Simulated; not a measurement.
# YbB6 (Pm-3m): further runs on one cell, part 2 of 2

Aim: for YbB6 (Pm-3m) in the cell below, make these runs: field gradients and densities at the nuclei; the cell as listed in the source, atoms relaxed.

DFT r²SCAN, scalar-relativistic, plane waves, PAW. The steps go on from the part before.

**3. The cell as listed in the source**

The COD entry's cell or inner coordinates are ideal or old and differ from later refinements, so a difference from it is no clean test against experiment.

File input.yaml:

```yaml
crystal:
  lattice:
    - [4.1444, 0.0, 0.0]
    - [0.0, 4.1444, 0.0]
    - [0.0, 0.0, 4.1444]
  atoms:
    - { symbol: Yb, position: [0.0, 0.0, 0.0] }
    - { symbol: B, position: [0.2005317366, 0.5, 0.5] }
    - { symbol: B, position: [0.5, 0.2005317366, 0.5] }
    - { symbol: B, position: [0.7994682634, 0.5, 0.5] }
    - { symbol: B, position: [0.5, 0.7994682634, 0.5] }
    - { symbol: B, position: [0.5, 0.5, 0.2005317366] }
    - { symbol: B, position: [0.5, 0.5, 0.7994682634] }
basis:
  ecutwfc: 500
  ecutrho_ratio: 4
kpoints:
  mp_grid: { grid: [8, 8, 8] }
hamiltonian:
  xc: r2scan
scf:
  occupations: { method: gaussian, width: 0.05 }
output:
  forces: true
  stress: true
  eigenvalues: true
  populations: true
  efg:
    contact_densities: true
    quadrupole_moments_barn: { B: 0.04059, Yb: 2.8 }
relax:
  f_tol: 0.01
  max_steps: 40
```

The run is started by

```console
dft run input.yaml --threads 4 --pin off --max-ram 10240MiB --backend cpu --events-out ev --progress --plain --runs-dir out
```

The log of the run:

```text
Warning: output.stress: scf.convergence.dr2_threshold = 1e-7 eV (the SCF's general default) is looser than the 7e-10 eV advised for a printed stress (1e-10 eV for each atom of the cell: 7). What an SCF threshold leaves in a stress goes as its square root, and in the free energy as the threshold itself, and one threshold admits the most on a small cell: of the crystals measured, under no hybrid functional and no lock of the moments, on runs that ended without the residual-converged pass, on stresses that held no estimate of that error, the worst erred by over 100 MPa in a component at 1e-7 eV an atom and by under 5 at 1e-10. Every solve of this run answers to scf.convergence.dr2_threshold, and the tensor of one is reported: a single SCF on the reported geometry and on this run's grids (its basis.xc_grid and basis.ecutrho_ratio typed), with scf.convergence.dr2_threshold at 7e-10 eV or tighter, prints it and tightens no other solve. Else set scf.convergence.dr2_threshold to 7e-10 eV or tighter. The threshold is an SCF's pass mark: one that does not reach it within its budget of iterations ends unconverged, or closes short of it on a stop that the run arms, and scf.convergence.dr2_threshold's page says what that costs each kind of run
Warning: RAYON_NUM_THREADS=4 ignored (pool sized by the plan → 4); use --threads N
Yb: projections on atomic orbitals take those of the free atom [Kr 4d10] 4f14 5s2 5p6 5d0 6s2, of charge +0.00 (hamiltonian.pseudopotentials.projection_atoms); the dataset's partial waves leave at most 1.5e-4 of an orbital's norm unspanned inside its sphere
Yb: output.efg is read without spin–orbit coupling, which moves field gradients at and beside such atoms by some per cent and up to a factor of two; PAW files take it under magnetization.noncollinear and magnetization.spin_orbit
Engine: dft, x86_64-unknown-linux-gnu
Pseudopotentials: kind: paw
Pseudopotential: Yb, paw, valence charge 24, recommended cutoff 500 eV (meta_gga), Yb.paw
Pseudopotential: B, paw, valence charge 3, recommended cutoff 500 eV (meta_gga), B.paw
Functional definition: r2SCAN
  parameter k0 = 0.174
  parameter k1 = 0.065
  parameter a1 = 4.9479
  exchange = r2scan_x(k0 = k0, k1 = k1, a1 = a1)
  correlation = r2scan_c
Crystal: 7 atoms, lattice volume = 71.184 Å³
Basis set: ecut = 500 eV, 1839 PW (Γ), exchange–correlation on 128×128×128 points (64 copies of the dense FFT grid, shifted against one another)
Bands: 28, of which v1, the nominal top of the filled ones, is band 21 counted from 1 (20 counted from 0)
Symmetry: 48 space group operations
Space group: Pm-3m (ITA 221), of the structure as read, at distance tolerance 4.1e-5 Å
k-points: 35 of 512
Non-local potential: Yb, projectors of the file, l = 0: 3, l = 1: 2, l = 2: 2, l = 3: 3
Non-local potential: B, projectors of the file, l = 0: 2, l = 1: 2, l = 2: 1
PAW form: soft (Blöchl's): semilocal exchange-correlation on the pseudo side does not see the compensation charge
PAW frozen core: Yb, regenerated for the run's functional (the file was generated under x = pbe(κ = 0.804, μ = 0.2195149727645171), c = pbe(β = 0.06672455060314922))
PAW frozen core: B, regenerated for the run's functional (the file was generated under x = pbe(κ = 0.804, μ = 0.2195149727645171), c = pbe(β = 0.06672455060314922))
PAW one-centre angular grid: Yb, 2702 points (default); XC on 160 Gauss nodes
PAW one-centre angular grid: B, 302 points (default); XC on 160 Gauss nodes
Initial density: superposition of atomic densities (neutral atoms: chi_scale 0, normalization atom), corrected by the library's trained network
Initial wavefunctions: pseudopotential atomic-orbital guess
Functional: x = r2scan, c = r2scan; τ floored in thin density (d = 2e-4 eV/Å³)
SCF iter   1: F=—  HF=-14748.606736 eV  |F-HF|=—  |Δ(HF+E_count)|=         —  Δρ=3.12e-2  dr2=6.40e-1  dr2_τ=8.59e-1  ethr=1.77e-3  ⟨swp⟩=6.0  Hψ=4314  notcnv=0  defer=2
preconditioner: auto → Resta (q_TF=auto, 2.499 Å⁻¹)  ε∞=6.6  [insulator: Δε(μ)=0.225 eV  Ē_g=11.792 eV  σ=0.050 eV  W_gap=1.00  n_scr=18 (ndim 8)  ℏωp=27.8 eV  f_vac=0.000  D(μ)=0.00/eV (n_scr^D=0)  ε∞_Penn≈6.6]
SCF iter   2: F=—  HF=-14749.524073 eV  |F-HF|=—  |Δ(HF+E_count)|=   9.17e-1  Δρ=1.24e-1  dr2=9.97e0  dr2_τ=2.13e-2  ethr=1.52e-3  ⟨swp⟩=4.6  Hψ=2443  notcnv=0  defer=95  recentre
preconditioner: auto → Kerker (q_TF=auto, 2.499 Å⁻¹)  [metal: Δε(μ)=0.025 eV  Ē_g=11.069 eV  σ=0.050 eV  W_gap=0.26  n_scr=18 (ndim 8)  ℏωp=27.8 eV  f_vac=0.000  D(μ)=10.60/eV (n_scr^D=170)]
SCF iter   3: F=—  HF=-14748.603860 eV  |F-HF|=—  |Δ(HF+E_count)|=   9.20e-1  Δρ=1.71e-2  dr2=1.95e-1  dr2_τ=3.11e-4  ethr=1.52e-3  ⟨swp⟩=3.0  Hψ=2285  notcnv=0  defer=58
SCF iter   4: F=—  HF=-14748.574540 eV  |F-HF|=—  |Δ(HF+E_count)|=   2.93e-2  Δρ=2.81e-3  dr2=5.61e-3  dr2_τ=1.75e-4  ethr=4.64e-4  ⟨swp⟩=2.0  Hψ=1685  notcnv=0  defer=63
SCF iter   5: F=—  HF=-14748.578730 eV  |F-HF|=—  |Δ(HF+E_count)|=   4.19e-3  Δρ=6.54e-3  dr2=2.85e-2  dr2_τ=1.35e-4  ethr=1.33e-5  ⟨swp⟩=2.0  Hψ=1274  notcnv=0  defer=63
SCF iter   6: F=—  HF=-14748.575700 eV  |F-HF|=—  |Δ(HF+E_count)|=   3.03e-3  Δρ=4.62e-3  dr2=1.40e-2  dr2_τ=1.90e-5  ethr=1.33e-5  ⟨swp⟩=2.0  Hψ=1833  notcnv=0  defer=63
SCF iter   7: F=—  HF=-14748.575366 eV  |F-HF|=—  |Δ(HF+E_count)|=   3.33e-4  Δρ=3.88e-3  dr2=9.80e-3  dr2_τ=1.23e-5  ethr=1.33e-5  ⟨swp⟩=1.0  Hψ=1260  notcnv=0  defer=63
SCF iter   8: F=—  HF=-14748.574438 eV  |F-HF|=—  |Δ(HF+E_count)|=   9.28e-4  Δρ=1.87e-3  dr2=2.30e-3  dr2_τ=2.60e-6  ethr=1.33e-5  ⟨swp⟩=1.1  Hψ=920  notcnv=0  defer=63
SCF iter   9: F=—  HF=-14748.574190 eV  |F-HF|=—  |Δ(HF+E_count)|=   2.48e-4  Δρ=7.01e-4  dr2=3.37e-4  dr2_τ=2.18e-7  ethr=5.47e-6  ⟨swp⟩=1.0  Hψ=917  notcnv=0  defer=63
SCF iter  10: F=—  HF=-14748.574148 eV  |F-HF|=—  |Δ(HF+E_count)|=   4.14e-5  Δρ=6.20e-5  dr2=4.03e-6  dr2_τ=1.14e-8  ethr=8.01e-7  ⟨swp⟩=1.5  Hψ=993  notcnv=0  defer=63
SCF iter  11: F=-14748.574148 eV  HF=-14748.574148 eV  |F-HF|=3.15e-7  |Δ(HF+E_count)|=   2.23e-7  Δρ=1.62e-5  dr2=4.08e-7  dr2_τ=3.12e-9  ethr=5.95e-9  ⟨swp⟩=10.1  Hψ=4311  notcnv=0
SCF 1 converged in 11 iterations: F = -14748.574148 eV  dr2 = 4.08e-7
relax step   1: F+E_penalty+E_count = -14748.57414777 eV  Δ(F+E_penalty+E_count) = +0.000e0 eV  max|allowed force component| = 1.229e-1 eV/Å  Δτ_max = 0.0000 Å  (11 SCF iters, dr2 threshold 2.50e-6 eV, accepted)
Initial density: handed on by an earlier stage of this run
Initial wavefunctions: those handed on with the density
iter 1 solved again at ethr=3.34e-7 eV; its pass at ethr=3.10e-3 eV (dr2=1.40e-4 eV) is discarded
SCF iter   1: F=—  HF=-14748.574700 eV  |F-HF|=—  |Δ(HF+E_count)|=         —  Δρ=3.63e-4  dr2=1.46e-4  dr2_τ=2.66e-5  ethr=3.34e-7  ⟨swp⟩=1.0  Hψ=2800  notcnv=0
preconditioner: auto → Resta (q_TF=auto, 2.499 Å⁻¹)  ε∞=6.8  [insulator: Δε(μ)=0.070 eV  Ē_g=11.516 eV  σ=0.050 eV  W_gap=0.66  n_scr=18 (ndim 8)  ℏωp=27.8 eV  f_vac=0.000  D(μ)=1.12/eV (n_scr^D=6)  ε∞_Penn≈6.8]
SCF iter   2: F=—  HF=-14748.574671 eV  |F-HF|=—  |Δ(HF+E_count)|=   2.92e-5  Δρ=3.00e-4  dr2=8.12e-5  dr2_τ=3.05e-7  ethr=3.34e-7  ⟨swp⟩=2.8  Hψ=1636  notcnv=0
SCF iter   3: F=—  HF=-14748.574728 eV  |F-HF|=—  |Δ(HF+E_count)|=   5.74e-5  Δρ=8.56e-4  dr2=4.55e-4  dr2_τ=1.31e-6  ethr=1.93e-7  ⟨swp⟩=2.0  Hψ=1653  notcnv=0  recentre
SCF iter   4: F=—  HF=-14748.574652 eV  |F-HF|=—  |Δ(HF+E_count)|=   7.58e-5  Δρ=6.05e-5  dr2=3.81e-6  dr2_τ=2.35e-8  ethr=1.93e-7  ⟨swp⟩=2.0  Hψ=1619  notcnv=0
SCF iter   5: F=-14748.574651 eV  HF=-14748.574651 eV  |F-HF|=1.98e-9  |Δ(HF+E_count)|=   1.33e-6  Δρ=6.79e-6  dr2=2.03e-8  dr2_τ=8.95e-10  ethr=2.25e-9  ⟨swp⟩=6.1  Hψ=4360  notcnv=0
SCF 2 converged in 5 iterations: F = -14748.574651 eV  dr2 = 2.03e-8
relax step   2: F+E_penalty+E_count = -14748.57465115 eV  Δ(F+E_penalty+E_count) = -5.034e-4 eV  max|allowed force component| = 6.572e-2 eV/Å  Δτ_max = 0.0009 Å  (5 SCF iters, dr2 threshold 9.44e-7 eV, accepted)
SCF iter   1: F=—  HF=-14748.574918 eV  |F-HF|=—  |Δ(HF+E_count)|=         —  Δρ=4.23e-4  dr2=1.94e-4  dr2_τ=3.54e-5  ethr=4.59e-6  ⟨swp⟩=2.0  Hψ=1841  notcnv=0
preconditioner: auto → Resta (q_TF=auto, 2.499 Å⁻¹)  ε∞=6.8  [insulator: Δε(μ)=0.072 eV  Ē_g=11.518 eV  σ=0.050 eV  W_gap=0.67  n_scr=18 (ndim 8)  ℏωp=27.8 eV  f_vac=0.000  D(μ)=1.10/eV (n_scr^D=6)  ε∞_Penn≈6.8]
SCF iter   2: F=—  HF=-14748.574882 eV  |F-HF|=—  |Δ(HF+E_count)|=   3.59e-5  Δρ=3.82e-4  dr2=1.22e-4  dr2_τ=4.43e-7  ethr=4.62e-7  ⟨swp⟩=2.3  Hψ=1682  notcnv=0  defer=1
SCF iter   3: F=—  HF=-14748.574941 eV  |F-HF|=—  |Δ(HF+E_count)|=   5.93e-5  Δρ=9.09e-4  dr2=5.16e-4  dr2_τ=1.56e-6  ethr=2.90e-7  ⟨swp⟩=2.0  Hψ=1645  notcnv=0  defer=1  recentre
SCF iter   4: F=—  HF=-14748.574855 eV  |F-HF|=—  |Δ(HF+E_count)|=   8.63e-5  Δρ=7.64e-5  dr2=6.20e-6  dr2_τ=3.84e-8  ethr=2.90e-7  ⟨swp⟩=2.0  Hψ=1609  notcnv=0  defer=1
SCF iter   5: F=-14748.574853 eV  HF=-14748.574853 eV  |F-HF|=3.26e-9  |Δ(HF+E_count)|=   2.21e-6  Δρ=9.66e-6  dr2=3.59e-8  dr2_τ=3.98e-9  ethr=6.43e-10  ⟨swp⟩=7.0  Hψ=4850  notcnv=0
SCF 3 converged in 5 iterations: F = -14748.574853 eV  dr2 = 3.59e-8
relax step   3: F+E_penalty+E_count = -14748.57485294 eV  Δ(F+E_penalty+E_count) = -2.018e-4 eV  max|allowed force component| = 6.230e-5 eV/Å  Δτ_max = 0.0010 Å  (5 SCF iters, dr2 threshold 2.70e-7 eV, accepted)
iter 1 solved again at ethr=8.54e-11 eV; its pass at ethr=3.10e-3 eV (dr2=3.59e-8 eV) is discarded
SCF iter   1: F=—  HF=-14748.574853 eV  |F-HF|=—  |Δ(HF+E_count)|=         —  Δρ=9.66e-6  dr2=3.59e-8  dr2_τ=3.99e-9  ethr=8.54e-11  ⟨swp⟩=1.0  Hψ=2800  notcnv=0
preconditioner: auto → Resta (q_TF=auto, 2.499 Å⁻¹)  ε∞=6.8  [insulator: Δε(μ)=0.071 eV  Ē_g=11.516 eV  σ=0.050 eV  W_gap=0.66  n_scr=18 (ndim 8)  ℏωp=27.8 eV  f_vac=0.000  D(μ)=1.12/eV (n_scr^D=6)  ε∞_Penn≈6.8]
SCF iter   2: F=-14748.574853 eV  HF=-14748.574853 eV  |F-HF|=1.76e-9  |Δ(HF+E_count)|=   5.45e-9  Δρ=5.58e-6  dr2=1.24e-8  dr2_τ=2.63e-10  ethr=8.54e-11  ⟨swp⟩=3.4  Hψ=2606  notcnv=0
SCF 4 converged in 2 iterations: F = -14748.574853 eV  dr2 = 1.24e-8
relax step   4: F+E_penalty+E_count = -14748.57485294 eV  Δ(F+E_penalty+E_count) = -4.173e-9 eV  max|allowed force component| = 7.824e-5 eV/Å  Δτ_max = 0.0000 Å  (2 SCF iters, accepted)
iter 1 solved again at ethr=2.96e-11 eV; its pass at ethr=3.10e-3 eV (dr2=1.24e-8 eV) is discarded
SCF iter   1: F=—  HF=-14748.574853 eV  |F-HF|=—  |Δ(HF+E_count)|=         —  Δρ=5.58e-6  dr2=1.24e-8  dr2_τ=2.63e-10  ethr=2.96e-11  ⟨swp⟩=1.0  Hψ=3947  notcnv=0
SCF iter   2: F=-14748.574853 eV  HF=-14748.574853 eV  |F-HF|=1.16e-8  |Δ(HF+E_count)|=   3.21e-9  Δρ=6.16e-6  dr2=1.75e-8  dr2_τ=1.08e-10  ethr=2.96e-11  ⟨swp⟩=3.7  Hψ=2623  notcnv=0
SCF 5 converged in 2 iterations: F = -14748.574853 eV  dr2 = 1.75e-8
SCF converged after 2 iterations
Free energy (F): -14748.574853 eV
Harris-Foulkes:  -14748.574853 eV  (|F-HF|=1.16e-8)
Internal energy: -14748.573459 eV  (E = F + TS)
E sigma→0 (E₀):  -14748.574156 eV
Entropy (-TS):   -0.001394 eV (-0.199 meV/atom)
Fermi energy:    11.199737 eV
--- Per-component energies (eV) ---
  E_band       = 80.404013
  E_kinetic    = 652.068642
  E_local      = -6529.998375  (includes V_loc(G=0)·N_el)
  E_nonlocal   = 614.370671
  E_hartree    = 2846.986089
  E_xc         = -351.114398
  E_vxc        = -479.384913  (∫ρ·V_xc dr)
  E_paw        = -7844.311766  (= ΣΔE_a)
  E_vpaw       = 103.321146  (= ΣTr[D̂ρ^β])
  E_aug_tail   = -0.000008  (compensation charges beyond the density's cutoff)
  E_vtau       = 26.042744  (kinetic-family band-sum trace: ∫τ·v_τ [+ j·A + Jᵃ·Aᵃ] dr)
  E_ewald      = -4137.312869
  E_core_change = 0.738554  (= ΣΔE_core)
  E_smearing   = -0.001394  (= −TS)
  E_closure    = -0.000000  (closes the sum)
  Σ components = -14748.574853   (vs F -14748.574853, Δ=0.00e0)
--- Forces (eV/Å), atoms counted from 1 ---
  atom   1  Yb    -0.00000000     0.00000000     0.00000000
  atom   2  B      0.00006675     0.00000000     0.00000000
  atom   3  B     -0.00000000     0.00006675    -0.00000000
  atom   4  B     -0.00006675    -0.00000000     0.00000000
  atom   5  B      0.00000000    -0.00006675     0.00000000
  atom   6  B      0.00000000    -0.00000000     0.00006675
  atom   7  B      0.00000000     0.00000000    -0.00006675
  max |Σ_I F_I| component: 3.53e-17 eV/Å
--- Stress (GPa, compression-positive) ---
       -3.812238       0.000000       0.000000
       -0.000000      -3.812238       0.000000
        0.000000       0.000000      -3.812238
  P = ⅓ Tr σ = -3.8122 GPa (-38.122 kbar)
--- PAW observables at the nuclei: V_zz in 10²¹ V/m², potentials from the cell's mean, atoms counted from 1 ---
  atom   1  Yb V_zz =    +0.000000   η = 0.0000   by run symmetry: forbidden   C_q = +0.0000 MHz
            electrostatic potential = -13560.146669 V   contact ρ = 6425752.045353 e/Å³
  atom   2  B  V_zz =    -1.226495   η = 0.0000   by run symmetry: allowed   C_q = -1.2038 MHz
            electrostatic potential = -328.187597 V   contact ρ = 484.912031 e/Å³
  atom   3  B  V_zz =    -1.226495   η = 0.0000   by run symmetry: allowed   C_q = -1.2038 MHz
            electrostatic potential = -328.187597 V   contact ρ = 484.912031 e/Å³
  atom   4  B  V_zz =    -1.226495   η = 0.0000   by run symmetry: allowed   C_q = -1.2038 MHz
            electrostatic potential = -328.187597 V   contact ρ = 484.912031 e/Å³
  atom   5  B  V_zz =    -1.226495   η = 0.0000   by run symmetry: allowed   C_q = -1.2038 MHz
            electrostatic potential = -328.187597 V   contact ρ = 484.912031 e/Å³
  atom   6  B  V_zz =    -1.226495   η = 0.0000   by run symmetry: allowed   C_q = -1.2038 MHz
            electrostatic potential = -328.187597 V   contact ρ = 484.912031 e/Å³
  atom   7  B  V_zz =    -1.226495   η = 0.0000   by run symmetry: allowed   C_q = -1.2038 MHz
            electrostatic potential = -328.187597 V   contact ρ = 484.912031 e/Å³
--- Band table (eV; the first three rows and the last of 35) ---
  k-point 0: bands = ["-41.9607", "-13.7127", "-13.7127", "-13.7127", "-4.8163", "3.2094", "3.5610", "3.5610", "3.5610", "4.7321", "4.7321", "10.2235", "10.2235", "10.2235", "10.8492", "10.8492", "10.8492", "10.9718", "11.0081", "11.0081", "11.0081", "13.6341", "13.6341", "13.6341", "14.6064", "14.6064", "16.4102", "17.0373"]
  k-point 1: bands = ["-41.9605", "-13.7238", "-13.7114", "-13.7114", "-4.7551", "2.3593", "3.6079", "3.6079", "3.7522", "4.7845", "5.5851", "9.7121", "9.7121", "10.2449", "10.8374", "10.9270", "10.9270", "11.0002", "11.0112", "11.0259", "11.0259", "12.6562", "14.0877", "14.0877", "14.7590", "15.7391", "15.9386", "16.6412"]
  k-point 2: bands = ["-41.9601", "-13.7504", "-13.7083", "-13.7083", "-4.5964", "1.3449", "3.7304", "3.7304", "3.9007", "4.9202", "6.9645", "8.8906", "8.8906", "10.2906", "10.7722", "10.9658", "10.9658", "10.9799", "11.0496", "11.0496", "11.1243", "11.6144", "14.4927", "14.4927", "14.8596", "15.6345", "16.2569", "16.9043"]
  k-point 34: bands = ["-41.9574", "-13.7599", "-13.7599", "-13.7599", "-3.7845", "1.3732", "1.3732", "1.3732", "6.0459", "6.0459", "6.0459", "9.4434", "9.4434", "9.4434", "10.9438", "10.9660", "10.9660", "10.9660", "10.9756", "10.9756", "10.9756", "14.5273", "16.5413", "17.1781", "17.1781", "17.2520", "17.2520", "17.2520"]
--- Relaxed structure (4 steps of the walk, 4 accepted, 0 SCFs on fresh bases) ---
  F+E_penalty+E_count = -14748.57485294 eV   max|allowed force component| = 7.824e-5 eV/Å
  atoms:
    - { symbol: Yb, position: [-2.6160654678252613e-20, -2.242341829564524e-20, 7.47447276521499e-21] }
    - { symbol: B, position: [0.2009934269962361, 0.5, 0.5] }
    - { symbol: B, position: [0.5, 0.2009934269962361, 0.5] }
    - { symbol: B, position: [0.7990065730037639, 0.5, 0.5] }
    - { symbol: B, position: [0.5, 0.7990065730037639, 0.5] }
    - { symbol: B, position: [0.5, 0.5, 0.2009934269962361] }
    - { symbol: B, position: [0.5, 0.5, 0.7990065730037639] }
--- Löwdin populations: 7 sites ---
  site symbol       q [e]
     0     Yb     23.1620
     1      B      3.1264
     2      B      3.1264
     3      B      3.1264
     4      B      3.1264
     5      B      3.1264
     6      B      3.1264
  spilling = 0.001890 (of n_electrons = 42.000000)
```

Wall time 9.2 s (4 threads of Intel Xeon Platinum 8488C (Sapphire Rapids), shared host); peak memory 0.73 GiB.

The steps of the relaxation:

```tsv
step	energy from step 1 (meV/atom)	largest force component (eV/Å)
1	0.0	0.123
2	-0.1	0.066
3	-0.1	0.000
4	-0.1	0.000
```

Step 1 is the start.

This gives: volume 10.169 Å³/atom, pressure -3.81 GPa, mesh gap 0.07 eV.

```tsv
site	Vzz (10²¹ V/m²)	η	isotope	CQ (MHz)
Yb1	0.000	0.00	173Yb	0.00
B2	-1.226	0.00	11B	-1.20
B3	-1.226	0.00	11B	-1.20
B4	-1.226	0.00	11B	-1.20
B5	-1.226	0.00	11B	-1.20
B6	-1.226	0.00	11B	-1.20
B7	-1.226	0.00	11B	-1.20
```

**4. Outcome**

This closing draws on all 2 parts.

| quantity | value |
| --- | --- |
| largest field gradient | -1.25 × 10²¹ V/m² at B2 |
| largest field gradient (listed cell) | -1.23 × 10²¹ V/m² at B2 |
| pressure at the listed cell | -3.8 GPa |

In words: At the listed cell this level shows -3.8 GPa: it wants a smaller volume, 9.91 against 10.17 Å³/atom. No U acts on the 4f shell, so its levels can lie too near the Fermi level. Spin–orbit coupling is left out, though the cell holds Yb; it splits the 4f levels.
